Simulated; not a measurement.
# CH3ClFNOSi: a spread of methods and bases

Aim: run CH3ClFNOSi under a spread of inputs, and see what each costs and gives.

Method: the settings change from run to run; program: unnamed code, Gaussian basis.

## (1) The geometry

An earlier PBE0-D4 in a triple-zeta def2 set relaxation fixed the geometry.

SMILES `C=N[Si](O)(F)Cl`, 9 atoms, charge 0, spin multiplicity 1.

Atoms are counted from 1 here; the program's logs count them from 0.

Bond lengths: C1–N2 1.258 Å, C1–H7 1.095 Å, C1–H8 1.099 Å, N2–Si3 1.712 Å, Si3–O4 1.616 Å, Si3–F5 1.584 Å, Si3–Cl6 2.031 Å, O4–H9 0.958 Å. Angles: N2–C1–H7 120.0°, N2–C1–H8 124.1°, H7–C1–H8 115.8°, C1–N2–Si3 126.9°, N2–Si3–O4 110.8°, N2–Si3–F5 113.3°, N2–Si3–Cl6 107.3°, O4–Si3–F5 105.5°, O4–Si3–Cl6 112.3°, F5–Si3–Cl6 107.7°, Si3–O4–H9 118.0°.

Geometry (Å):

```csv
atom,x (Å),y (Å),z (Å)
C1,0.95934,-1.48045,-0.33071
N2,0.72097,-0.42237,0.30733
Si3,-0.44911,0.76798,-0.07550
O4,-1.43120,1.03108,1.18075
F5,-1.39816,0.35251,-1.27339
Cl6,0.55273,2.44442,-0.63358
H7,1.72992,-2.17328,0.02472
H8,0.43675,-1.77693,-1.25060
H9,-1.03273,1.21064,2.03368
```

## (2) wB97X/def2-TZVPP

This run has multiplicity 3, atoms shaken by 0.03 Å.

Input file in.yaml:

```yaml
crystal:
  periodic: [false, false, false]
  atoms:
    - {symbol: C, position_ang: [0.989513, -1.456547, -0.333443]}
    - {symbol: N, position_ang: [0.723054, -0.383116, 0.271551]}
    - {symbol: Si, position_ang: [-0.459931, 0.765173, -0.096728]}
    - {symbol: O, position_ang: [-1.375651, 1.070650, 1.176234]}
    - {symbol: F, position_ang: [-1.425913, 0.293318, -1.298627]}
    - {symbol: Cl, position_ang: [0.539331, 2.450476, -0.629719]}
    - {symbol: H, position_ang: [1.693569, -2.117039, 0.072852]}
    - {symbol: H, position_ang: [0.456659, -1.806479, -1.264385]}
    - {symbol: H, position_ang: [-1.016175, 1.251365, 2.019481]}
basis:
  gaussian: {orbitals: def2-TZVPP}
magnetization: {spin_polarized: true, initial_magnetization: 2}
hamiltonian: {xc: {name: wB97X}}
output: {forces: true}
```

Run with:

```console
dft run in.yaml --threads 4 --pin off --events-out ev --progress --plain --max-ram 10444MiB
```

The program printed (excerpt; [...] marks lines left out):

```text
Functional definition: wB97X
  name "wB97X"
  cite "Chai & Head-Gordon, J. Chem. Phys. 128, 084106 (2008) doi:10.1063/1.2834918"
  cite "Becke, J. Chem. Phys. 107, 8554 (1997) doi:10.1063/1.475007"
[...]
  # The coefficients of nought are those of the uniform gas.
[...]
      + exact_x_lr(omega)
[...]
      + integral(e_c_pw_opposite_spin*poly(b97_u_opposite, 1, cos1, cos2, cos3, cos4))
1420 factors; their error is unknown
277 factors; integrals over basis functions are off by at most 2.8e-5 eV
[...]
mean field -27743.01532260 eV, -1019.5370082144 hartree, gradient 4.1e-5 eV, S^2 2.007524; 2 other end points of the search recorded, 0 dependent functions left out
[...]
reference -27743.01529423 eV, -1019.5370071719 hartree; 33, 31 occupied and 217, 219 virtual orbitals, 1420 factors
Total energy: -27743.01529423 eV, -1019.5370071719 hartree
Atom 0 at     0.989513    -1.456547    -0.333443 Å, force     0.705858    -3.977598    -2.888217 eV/Å
Atom 1 at     0.723054    -0.383116     0.271551 Å, force    -2.040751     3.132958     0.467272 eV/Å
Atom 2 at    -0.459931     0.765173    -0.096728 Å, force    -0.204567     0.880125    -0.016648 eV/Å
Atom 3 at    -1.375651     1.070650     1.176234 Å, force    -1.113031    -0.068199    -0.743535 eV/Å
Atom 4 at    -1.425913     0.293318    -1.298627 Å, force     0.958079     0.180906     0.961997 eV/Å
Atom 5 at     0.539331     2.450476    -0.629719 Å, force    -0.171194     0.150167    -0.271967 eV/Å
Atom 6 at     1.693569    -2.117039     0.072852 Å, force     0.995571    -1.142960     0.473831 eV/Å
Atom 7 at     0.456659    -1.806479    -1.264385 Å, force     0.421079     0.619894     1.009531 eV/Å
Atom 8 at    -1.016175     1.251365     2.019481 Å, force     0.448956     0.224707     1.007737 eV/Å
Dipole moment:     0.176976    -0.168868     0.373750 e Å
```

It took 31 s on 4 threads of Arm Neoverse V2, shared host; peak memory 1.6 GiB.

Largest force 4.966 eV/Å, dipole 2.15 D, ⟨S²⟩ 2.008.

## (3) PBE/x2c-TZVPPall

Set apart from the defaults: a point charge of -1.00 e beside it.

Input file in.yaml:

```yaml
crystal:
  periodic: [false, false, false]
  atoms:
    - {symbol: C, position_ang: [0.959344, -1.480449, -0.330705]}
    - {symbol: N, position_ang: [0.720967, -0.422370, 0.307330]}
    - {symbol: Si, position_ang: [-0.449110, 0.767977, -0.075502]}
    - {symbol: O, position_ang: [-1.431196, 1.031079, 1.180752]}
    - {symbol: F, position_ang: [-1.398164, 0.352511, -1.273387]}
    - {symbol: Cl, position_ang: [0.552725, 2.444425, -0.633582]}
    - {symbol: H, position_ang: [1.729917, -2.173276, 0.024718]}
    - {symbol: H, position_ang: [0.436752, -1.776933, -1.250601]}
    - {symbol: H, position_ang: [-1.032735, 1.210636, 2.033677]}
basis:
  gaussian: {orbitals: x2c-TZVPPall, point_charges: [{charge: -1.00, position_ang: [5.125, 0.525, -0.322]}]}
hamiltonian: {xc: {name: PBE}}
output: {forces: true}
```

Launched as before.

The program printed (excerpt; [...] marks lines left out):

```text
Functional definition: PBE
  name "PBE"
  cite "Perdew, Burke & Ernzerhof, Phys. Rev. Lett. 77, 3865 (1996) doi:10.1103/PhysRevLett.77.3865"
  parent pbe
[...]
1418 factors; their error is unknown
[...]
mean field -27792.01149670 eV, -1021.3375844016 hartree, gradient 2.1e-5 eV, S^2 0.000000; 0 other end points of the search recorded, 0 dependent functions left out
[...]
reference -27792.01153660 eV, -1021.3375858679 hartree; 32, 32 occupied and 218, 218 virtual orbitals, 1418 factors
Total energy: -27792.01153660 eV, -1021.3375858679 hartree
Relativity: scalar
Atom 0 at     0.959344    -1.480449    -0.330705 Å, force     0.238904    -0.430677    -0.132961 eV/Å
Atom 1 at     0.720967    -0.422370     0.307330 Å, force    -0.230629     0.437764     0.498400 eV/Å
Atom 2 at    -0.449110     0.767977    -0.075502 Å, force     1.160642     0.067481    -0.001972 eV/Å
Atom 3 at    -1.431196     1.031079     1.180752 Å, force    -0.843236     0.038866     0.276628 eV/Å
Atom 4 at    -1.398164     0.352511    -1.273387 Å, force    -0.712132    -0.200727    -0.644883 eV/Å
Atom 5 at     0.552725     2.444425    -0.633582 Å, force     0.051568     0.245161    -0.061882 eV/Å
Atom 6 at     1.729917    -2.173276     0.024718 Å, force     0.193003    -0.097915     0.059130 eV/Å
Atom 7 at     0.436752    -1.776933    -1.250601 Å, force    -0.095423    -0.067456    -0.288584 eV/Å
Atom 8 at    -1.032735     1.210636     2.033677 Å, force     0.255634     0.061980     0.309728 eV/Å
Dipole moment:     0.457046    -0.327162     0.197555 e Å
```

Run time: 2.4 s. Hardware: 4 threads of Arm Neoverse V2, shared host.

Largest force 1.163 eV/Å, dipole 2.86 D.

## (4) r2SCAN/6-31++G**

This run has rVV10 dispersion.

in.yaml: that of step 3 with these lines changed.

```diff
@@ -13,4 +13,4 @@
 basis:
-  gaussian: {orbitals: x2c-TZVPPall, point_charges: [{charge: -1.00, position_ang: [5.125, 0.525, -0.322]}]}
-hamiltonian: {xc: {name: PBE}}
+  gaussian: {orbitals: "6-31++G**"}
+hamiltonian: {xc: {name: r2SCAN}, dispersion: rvv10}
 output: {forces: true}
```

Same command.

The program printed (excerpt; [...] marks lines left out):

```text
Functional definition: r2SCAN+rVV10
  name "r2SCAN+rVV10"
  cite "Furness, Kaplan, Ning, Perdew & Sun, J. Phys. Chem. Lett. 11, 8208 (2020) doi:10.1021/acs.jpclett.0c02405"
  cite "Furness, Kaplan, Ning, Perdew & Sun, J. Phys. Chem. Lett. 11, 9248 (2020) doi:10.1021/acs.jpclett.0c03077"
  cite "Vydrov & Van Voorhis, J. Chem. Phys. 133, 244103 (2010) doi:10.1063/1.3521275"
  cite "Sabatini, Gorni & de Gironcoli, Phys. Rev. B 87, 041108(R) (2013) doi:10.1103/PhysRevB.87.041108"
  cite "Ning et al., Phys. Rev. B 106, 075422 (2022) doi:10.1103/PhysRevB.106.075422"
  parent "r2scan"
[...]
1355 factors; their error is unknown
[...]
mean field -27736.10677308 eV, -1019.2831237025 hartree, gradient 3.3e-5 eV, S^2 0.000000; 0 other end points of the search recorded, 0 dependent functions left out
[...]
reference -27736.10681007 eV, -1019.2831250617 hartree; 32, 32 occupied and 108, 108 virtual orbitals, 1355 factors
Total energy: -27736.10681007 eV, -1019.2831250617 hartree
Atom 0 at     0.959344    -1.480449    -0.330705 Å, force     0.149312    -0.676078    -0.416319 eV/Å
Atom 1 at     0.720967    -0.422370     0.307330 Å, force     0.034764     0.621868     0.584074 eV/Å
Atom 2 at    -0.449110     0.767977    -0.075502 Å, force     0.537605     0.080912     0.169009 eV/Å
Atom 3 at    -1.431196     1.031079     1.180752 Å, force    -0.423879     0.061890     0.253616 eV/Å
Atom 4 at    -1.398164     0.352511    -1.273387 Å, force    -0.510063    -0.233790    -0.661963 eV/Å
Atom 5 at     0.552725     2.444425    -0.633582 Å, force     0.134740     0.225113    -0.078182 eV/Å
Atom 6 at     1.729917    -2.173276     0.024718 Å, force     0.066463    -0.063881     0.036863 eV/Å
Atom 7 at     0.436752    -1.776933    -1.250601 Å, force    -0.061384    -0.061393    -0.137618 eV/Å
Atom 8 at    -1.032735     1.210636     2.033677 Å, force     0.072442     0.045359     0.250521 eV/Å
Dipole moment:     0.236324    -0.388163     0.207431 e Å
```

Run time: 4.6 s. Hardware: 4 threads of Arm Neoverse V2, shared host.

Largest force 0.868 eV/Å, dipole 2.40 D.

## (5) rPW86-PBE/6-31G

Options: a grid of angular degree 47, D4 dispersion.

in.yaml: that of step 4 with these lines changed.

```diff
@@ -13,4 +13,4 @@
 basis:
-  gaussian: {orbitals: "6-31++G**"}
-hamiltonian: {xc: {name: r2SCAN}, dispersion: rvv10}
+  gaussian: {orbitals: 6-31G, final_grid: {core_spheres: 20, valence_spheres: 16, degree: 47}}
+hamiltonian: {xc: {name: rPW86-PBE}, dispersion: d4}
 output: {forces: true}
```

Launched as before.

The program printed (excerpt; [...] marks lines left out):

```text
Functional definition: rPW86-PBE
  name "rPW86-PBE"
  cite "Murray, Lee & Langreth, J. Chem. Theory Comput. 5, 2754 (2009) doi:10.1021/ct900365q"
  cite "Perdew, Burke & Ernzerhof, Phys. Rev. Lett. 77, 3865 (1996) doi:10.1103/PhysRevLett.77.3865"
  parent pbe
[...]
785 factors; integrals over basis functions are off by at most 2.6e-4 eV
[...]
mean field -27769.68563893 eV, -1020.5171242617 hartree, gradient 4.6e-5 eV, S^2 0.000000; 0 other end points of the search recorded, 0 dependent functions left out
[...]
reference -27769.68573545 eV, -1020.5171278088 hartree; 32, 32 occupied and 36, 36 virtual orbitals, 785 factors
Total energy: -27769.96404478 eV, -1020.5273554881 hartree
Atom 0 at     0.959344    -1.480449    -0.330705 Å, force     0.603074    -1.751623    -0.776603 eV/Å
Atom 1 at     0.720967    -0.422370     0.307330 Å, force     0.792421     0.377666     1.294910 eV/Å
Atom 2 at    -0.449110     0.767977    -0.075502 Å, force     1.574904    -0.027613     0.680919 eV/Å
Atom 3 at    -1.431196     1.031079     1.180752 Å, force    -1.806909     0.342272     1.743430 eV/Å
Atom 4 at    -1.398164     0.352511    -1.273387 Å, force    -2.551273    -1.183203    -3.222459 eV/Å
Atom 5 at     0.552725     2.444425    -0.633582 Å, force     1.409980     2.285782    -0.760218 eV/Å
Atom 6 at     1.729917    -2.173276     0.024718 Å, force     0.061888    -0.112622     0.001953 eV/Å
Atom 7 at     0.436752    -1.776933    -1.250601 Å, force    -0.038282    -0.150724    -0.204746 eV/Å
Atom 8 at    -1.032735     1.210636     2.033677 Å, force    -0.045803     0.220064     1.242815 eV/Å
Dipole moment:     0.300667    -0.459507     0.259677 e Å
```

It took 1.3 s on 4 threads of Arm Neoverse V2, shared host.

Largest force 4.277 eV/Å, dipole 2.92 D.

## (6) r2SCAN50/cc-pVDZ

This run has D4 dispersion, the search for lower states set to off.

in.yaml: that of step 5 with these lines changed.

```diff
@@ -13,4 +13,4 @@
 basis:
-  gaussian: {orbitals: 6-31G, final_grid: {core_spheres: 20, valence_spheres: 16, degree: 47}}
-hamiltonian: {xc: {name: rPW86-PBE}, dispersion: d4}
-output: {forces: true}
+  gaussian: {orbitals: cc-pVDZ}
+hamiltonian: {xc: {name: r2SCAN50}, dispersion: d4}
+scf: {lower_state_search: off}
```

The command is unchanged.

The program printed (excerpt; [...] marks lines left out):

```text
Functional definition: r2SCAN50
  name "r2SCAN50"
  cite "Bursch, Neugebauer, Ehlert & Grimme, J. Chem. Phys. 156, 134105 (2022) doi:10.1063/5.0086040"
  cite "Furness, Kaplan, Ning, Perdew & Sun, J. Phys. Chem. Lett. 11, 8208 (2020) doi:10.1021/acs.jpclett.0c02405"
  cite "Furness, Kaplan, Ning, Perdew & Sun, J. Phys. Chem. Lett. 11, 9248 (2020) doi:10.1021/acs.jpclett.0c03077"
  parent r2scan
[...]
1031 factors; integrals over basis functions are off by at most 9.4e-4 eV
[...]
mean field -27737.14749270 eV, -1019.3213694427 hartree, gradient 4.7e-6 eV, S^2 0.000000; 0 other end points of the search recorded, 0 dependent functions left out
reference -27737.14749805 eV, -1019.3213696395 hartree; 32, 32 occupied and 75, 75 virtual orbitals, 1031 factors
Total energy: -27737.22592954 eV, -1019.3242519438 hartree
Checks for a lower state left out: stability, starts, cluster_reference, orbital_swaps, neighbouring_geometries, increment
```

Run time: 1.6 s. Hardware: 4 threads of Arm Neoverse V2, shared host.

## (7) BHLYP/6-31G*

This run has finite nuclei.

in.yaml: that of step 6 with these lines changed.

```diff
@@ -13,4 +13,4 @@
 basis:
-  gaussian: {orbitals: cc-pVDZ}
-hamiltonian: {xc: {name: r2SCAN50}, dispersion: d4}
-scf: {lower_state_search: off}
+  gaussian: {orbitals: "6-31G*", nuclear_model: gaussian}
+hamiltonian: {xc: {name: BHLYP}}
+output: {forces: true}
```

Launched as before.

The program printed (excerpt; [...] marks lines left out):

```text
Functional definition: BHLYP
  name "BHLYP"
  cite "Becke, J. Chem. Phys. 98, 1372 (1993) doi:10.1063/1.464304"
  cite "Becke, Phys. Rev. A 38, 3098 (1988) doi:10.1103/PhysRevA.38.3098"
  cite "Lee, Yang & Parr, Phys. Rev. B 37, 785 (1988) doi:10.1103/PhysRevB.37.785"
[...]
955 factors; integrals over basis functions are off by at most 9.2e-4 eV
[...]
mean field -27739.84293032 eV, -1019.4204249485 hartree, gradient 7.5e-5 eV, S^2 0.000000; 0 other end points of the search recorded, 0 dependent functions left out
[...]
reference -27739.84308911 eV, -1019.4204307839 hartree; 32, 32 occupied and 72, 72 virtual orbitals, 955 factors
Total energy: -27739.84308911 eV, -1019.4204307839 hartree
Atom 0 at     0.959344    -1.480449    -0.330705 Å, force    -0.015616    -0.061848    -0.054434 eV/Å
Atom 1 at     0.720967    -0.422370     0.307330 Å, force     0.018092    -0.098748    -0.086304 eV/Å
Atom 2 at    -0.449110     0.767977    -0.075502 Å, force    -0.011806    -0.225717    -0.023251 eV/Å
Atom 3 at    -1.431196     1.031079     1.180752 Å, force     0.032000     0.089803     0.207045 eV/Å
Atom 4 at    -1.398164     0.352511    -1.273387 Å, force     0.056996    -0.040886    -0.024188 eV/Å
Atom 5 at     0.552725     2.444425    -0.633582 Å, force     0.062620     0.145297    -0.037879 eV/Å
Atom 6 at     1.729917    -2.173276     0.024718 Å, force    -0.226229     0.179103    -0.124861 eV/Å
Atom 7 at     0.436752    -1.776933    -1.250601 Å, force     0.151776     0.051859     0.242122 eV/Å
Atom 8 at    -1.032735     1.210636     2.033677 Å, force    -0.067831    -0.038862    -0.098251 eV/Å
Dipole moment:     0.237835    -0.440154     0.217964 e Å
```

Wall time 1.3 s (4 threads of Arm Neoverse V2, shared host).

Largest force 0.314 eV/Å, dipole 2.62 D.

## (8) wB97X/def2-TZVP

Set apart from the defaults: relativity set to none, high accuracy.

in.yaml: that of step 7 with these lines changed.

```diff
@@ -13,4 +13,4 @@
 basis:
-  gaussian: {orbitals: "6-31G*", nuclear_model: gaussian}
-hamiltonian: {xc: {name: BHLYP}}
-output: {forces: true}
+  gaussian: {orbitals: def2-TZVP}
+hamiltonian: {xc: {name: wB97X}, pseudopotentials: {relativity: none}}
+accuracy: high
```

Launched as before.

The program printed (excerpt; [...] marks lines left out):

```text
Functional definition: wB97X
  name "wB97X"
  cite "Chai & Head-Gordon, J. Chem. Phys. 128, 084106 (2008) doi:10.1063/1.2834918"
  cite "Becke, J. Chem. Phys. 107, 8554 (1997) doi:10.1063/1.475007"
[...]
  # The coefficients of nought are those of the uniform gas.
[...]
      + exact_x_lr(omega)
[...]
      + integral(e_c_pw_opposite_spin*poly(b97_u_opposite, 1, cos1, cos2, cos3, cos4))
3748 factors; integrals over basis functions are off by at most 2.8e-8 eV
469 factors; integrals over basis functions are off by at most 2.6e-9 eV
[...]
mean field -27746.62971486 eV, -1019.6698346800 hartree, gradient 3.8e-8 eV, S^2 0.000000; 0 other end points of the search recorded, 0 dependent functions left out
reference -27746.62971152 eV, -1019.6698345573 hartree; 32, 32 occupied and 184, 184 virtual orbitals, 3748 factors
Total energy: -27746.62971152 eV, -1019.6698345573 hartree
```

Run time: 24 s. Hardware: 4 threads of Arm Neoverse V2, shared host; peak memory 1.7 GiB.

## (9) RPA/cc-pVDZ

Options: the search for lower states set to light.

in.yaml: that of step 8 with these lines changed.

```diff
@@ -13,4 +13,5 @@
 basis:
-  gaussian: {orbitals: def2-TZVP}
-hamiltonian: {xc: {name: wB97X}, pseudopotentials: {relativity: none}}
-accuracy: high
+  gaussian: {orbitals: cc-pVDZ}
+hamiltonian: {xc: {name: HF}}
+correlation: {method: rpa}
+scf: {lower_state_search: light}
```

The command is unchanged.

The program printed:

```text
Functional definition: HF
  name "HF"
  cite "Fock, Z. Phys. 61, 126 (1930) doi:10.1007/BF01340294"
  parent pbe
  exchange = exact_x
  correlation = 0
1031 factors; integrals over basis functions are off by at most 9.4e-4 eV
mean field evaluation 1: about -27669.4411 eV, gradient 4.3e1 eV
mean field evaluation 2: about -27669.5774 eV, gradient 4.3e1 eV
mean field evaluation 4: about -27673.2828 eV, gradient 3.0e0 eV
mean field evaluation 8: about -27673.3233 eV, gradient 2.7e-1 eV
mean field -27673.32388118 eV, -1016.9758949807 hartree, gradient 2.2e-6 eV, S^2 0.000000; 0 other end points of the search recorded, 0 dependent functions left out
14 core orbitals not correlated: weight in the atoms' cores, before any rotation towards them, 1.000 or more for the frozen orbitals, at most 0.000 for the correlated occupied ones
reference -27673.32388118 eV, -1016.9758949807 hartree; 18, 18 occupied and 75, 75 virtual orbitals, 1031 factors
Total energy: -27699.69391380 eV, -1017.9449758054 hartree
```

Run time: 0.85 s. Hardware: 4 threads of Arm Neoverse V2, shared host.

## (10) r2SCANh/STO-3G

Set apart from the defaults: density fitting with def2-universal-jkfit, D3(BJ) with three-body dispersion, the search for lower states set to off.

in.yaml: that of step 9 with these lines changed.

```diff
@@ -13,5 +13,5 @@
 basis:
-  gaussian: {orbitals: cc-pVDZ}
-hamiltonian: {xc: {name: HF}}
-correlation: {method: rpa}
-scf: {lower_state_search: light}
+  gaussian: {orbitals: STO-3G, fitting: {mean_field: def2-universal-jkfit}}
+hamiltonian: {xc: {name: r2SCANh}, dispersion: d3bjatm}
+scf: {lower_state_search: off}
+output: {forces: true}
```

The command is unchanged.

The program printed (excerpt; [...] marks lines left out):

```text
Functional definition: r2SCANh
  name "r2SCANh"
  cite "Bursch, Neugebauer, Ehlert & Grimme, J. Chem. Phys. 156, 134105 (2022) doi:10.1063/5.0086040"
  cite "Furness, Kaplan, Ning, Perdew & Sun, J. Phys. Chem. Lett. 11, 8208 (2020) doi:10.1021/acs.jpclett.0c02405"
  cite "Furness, Kaplan, Ning, Perdew & Sun, J. Phys. Chem. Lett. 11, 9248 (2020) doi:10.1021/acs.jpclett.0c03077"
  parent r2scan
[...]
616 factors; integrals over basis functions are off by at most 9.1e-3 eV
[...]
mean field -27410.02951899 eV, -1007.3000056377 hartree, gradient 7.8e-7 eV, S^2 0.000000; 0 other end points of the search recorded, 0 dependent functions left out
[...]
reference -27410.02952390 eV, -1007.3000058182 hartree; 32, 32 occupied and 9, 9 virtual orbitals, 616 factors
Total energy: -27410.09520545 eV, -1007.3024195703 hartree
Atom 0 at     0.959344    -1.480449    -0.330705 Å, force    -0.003025    -1.130601    -1.023403 eV/Å
Atom 1 at     0.720967    -0.422370     0.307330 Å, force     1.158783     1.063185     2.137652 eV/Å
Atom 2 at    -0.449110     0.767977    -0.075502 Å, force    -0.571857    -0.429586     0.122774 eV/Å
Atom 3 at    -1.431196     1.031079     1.180752 Å, force    -2.567391    -0.299797    -1.369983 eV/Å
Atom 4 at    -1.398164     0.352511    -1.273387 Å, force    -0.908581    -0.336692    -0.928398 eV/Å
Atom 5 at     0.552725     2.444425    -0.633582 Å, force     1.109948     1.621068    -0.500592 eV/Å
Atom 6 at     1.729917    -2.173276     0.024718 Å, force     0.332264    -0.475462     0.060291 eV/Å
Atom 7 at     0.436752    -1.776933    -1.250601 Å, force    -0.121115    -0.438294    -0.587065 eV/Å
Atom 8 at    -1.032735     1.210636     2.033677 Å, force     1.570974     0.426179     2.088722 eV/Å
Dipole moment:    -0.133046    -0.447060     0.205082 e Å
Checks for a lower state left out: stability, starts, cluster_reference, orbital_swaps, neighbouring_geometries, increment
```

Run time: 0.8 s. Hardware: 4 threads of Arm Neoverse V2, shared host.

Largest force 2.925 eV/Å, dipole 2.45 D.

## (11) The runs in one table

```csv
level,charge,multiplicity,geometry,functions,energy (eV),time
wB97X/def2-TZVPP,0,3,shaken,250,-27743.015,31 s
PBE/x2c-TZVPPall,0,1,"relaxed, point charge",250,-27792.012,2.4 s
r2SCAN/6-31++G**,0,1,relaxed,140,-27736.107,4.6 s
rPW86-PBE/6-31G,0,1,relaxed,68,-27769.964,1.3 s
r2SCAN50/cc-pVDZ,0,1,relaxed,107,-27737.226,1.6 s
BHLYP/6-31G*,0,1,relaxed,104,-27739.843,1.3 s
wB97X/def2-TZVP,0,1,relaxed,216,-27746.630,24 s
RPA/cc-pVDZ,0,1,relaxed,107,-27699.694,0.85 s
r2SCANh/STO-3G,0,1,relaxed,41,-27410.095,0.8 s
```

## (12) What came out

```
                                         quantity                   value
                                             runs                       9
                                         quickest   r2SCANh/STO-3G, 0.8 s
                                          slowest  wB97X/def2-TZVPP, 31 s
spread of total energies, same state and geometry                359.9 eV
                  dipole, same state and geometry          2.40 to 2.92 D
```

In words: wB97X/def2-TZVPP took 38 times as long as r2SCANh/STO-3G. The jobs differ in tasks and options as well as level. The totals spread over 360 eV; they can't be compared across methods or bases. At the PBE0-D4/def2-TZVP geometry and in the same state, runs without warnings or point charges leave forces up to 4.28 eV/Å (rPW86-PBE/6-31G). At that geometry and state the dipole changes by 22 % between the lowest and highest value.
